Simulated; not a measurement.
**In2Ni3S2: a trial structure relaxed**

Where does In2Ni3S2 go from the start given, structure listed in a database for this formula (R-3m, No. 166)?

Method: DFT PBE, scalar-relativistic, plane waves, PAW.

## 1. The structure to begin with

Symmetry: R-3m, No. 166, trigonal system. The conventional cell has a = 5.378 Å, b = 5.378 Å, c = 13.482 Å, α = 90.00°, β = 90.00°, γ = 120.00°. Around In (site symmetry -3m) lie 6 Ni at 2.69 Å and 2 S at 3.01 Å. Around In (site symmetry -3m) lie 6 Ni at 2.73 Å. Ni (site symmetry 2/m) is surrounded by 2 S at 2.15 Å. S (site symmetry 3m) has 3 Ni at 2.15 Å and 1 In at 3.01 Å in its first shell of neighbours.

Structure file:

```xyz
7
Lattice="2.6888 1.5524 4.4940 -2.6888 1.5524 4.4940 0.0000 -3.1048 4.4940" Properties=species:S:1:pos:R:3 pbc="T T T"
In    0.0000    0.0000    6.7411
In    0.0000    0.0000    0.0000
Ni    1.3444    0.7762    2.2470
Ni   -1.3444    0.7762    2.2470
Ni    0.0000   -1.5524    2.2470
S     0.0000    0.0000    9.7487
S     0.0000    0.0000    3.7335
```

## 2. A first look at the start

input.yaml

```yaml
crystal:
  lattice:
    - [2.6888421947, 1.5524037649, 4.4940345138]
    - [-2.6888421947, 1.5524037649, 4.4940345138]
    - [0.0, -3.1048075299, 4.4940345138]
  atoms:
    - { symbol: In, position: [0.5, 0.5, 0.5] }
    - { symbol: In, position: [0.0, 0.0, 0.0] }
    - { symbol: Ni, position: [0.5, 0.0, 0.0], spin: 2.0 }
    - { symbol: Ni, position: [0.0, 0.5, 0.0], spin: 2.0 }
    - { symbol: Ni, position: [0.0, 0.0, 0.5], spin: 2.0 }
    - { symbol: S, position: [0.72308081, 0.72308081, 0.72308081] }
    - { symbol: S, position: [0.27691919, 0.27691919, 0.27691919] }
basis:
  ecutwfc: 420
kpoints:
  mp_grid: { grid: [6, 6, 6] }
hamiltonian:
  xc: pbe
scf:
  occupations: { method: gaussian, width: 0.1 }
  lower_state_search: "off"
output:
  forces: true
  stress: true
  eigenvalues: true
  populations: true
magnetization:
  spin_polarized: true
```

Run with:

```sh
$ dft run input.yaml --threads 1 --pin off --max-ram 2560MiB --backend cpu --events-out ev --progress --plain --runs-dir out
```

Standard output (excerpt; [...] marks lines left out):

```text
[...]
SCF converged after 15 iterations
Magnetization: 0.0000 μB (46.0000 up, 46.0000 down)
Absolute magnetization: 0.0000 μB (∫|ρ↑−ρ↓|, with the PAW one-centre terms)
Spin contamination: 0.0000 ħ² per cell (⟨S²⟩ above its minimum at these occupations)
[...]
Free energy (F): -30521.835202 eV
[...]
E sigma→0 (E₀):  -30521.824186 eV
Entropy (-TS):   -0.022032 eV (-3.147 meV/atom)
Fermi energy:    12.815122 eV
[...]
--- Forces (eV/Å), atoms counted from 1 ---
  atom   1  In     0.00000000     0.00000000    -0.00000000
  atom   2  In    -0.00000000     0.00000000     0.00000000
  atom   3  Ni     0.00000000     0.00000000    -0.00000000
  atom   4  Ni     0.00000000     0.00000000    -0.00000000
  atom   5  Ni    -0.00000000    -0.00000000    -0.00000000
  atom   6  S      0.00000000     0.00000000    -0.34125110
  atom   7  S      0.00000000    -0.00000000     0.34125110
[...]
--- Stress (GPa, compression-positive) ---
        3.306371       0.000000      -0.000000
       -0.000000       3.306371      -0.000000
        0.000000      -0.000000       3.645407
  P = ⅓ Tr σ = 3.4194 GPa (34.194 kbar)
--- Band table (eV; the first three rows and the last of 64) ---
[...]
--- Löwdin populations: 7 sites ---
  site symbol       q [e]    m [muB]
     0     In     13.3065     0.0000
     1     In     13.2539     0.0000
     2     Ni     17.4726     0.0000
     3     Ni     17.4726     0.0000
     4     Ni     17.4726     0.0000
     5      S      6.2026     0.0000
     6      S      6.2026     0.0000
  spilling = 0.006701 (of n_electrons = 92.000000)
```

It took 54 s on 1 thread of Arm Neoverse V1, shared host; peak memory 0.6 GiB.

Site by site:

```
atom  Löwdin electrons
 In1             13.31
 In2             13.25
 Ni3             17.47
 Ni4             17.47
 Ni5             17.47
  S6              6.20
  S7              6.20
```

The Löwdin counts miss 0.62 of the 92 electrons, which the atomic orbitals do not span, so they are no charges.

Read-out: pressure 3.4 GPa, largest force 0.34 eV/Å, gap on this mesh none (metal). The gap decides the next run's mesh: 12×12×12 points.

(Part 1 of 2 ends here.)
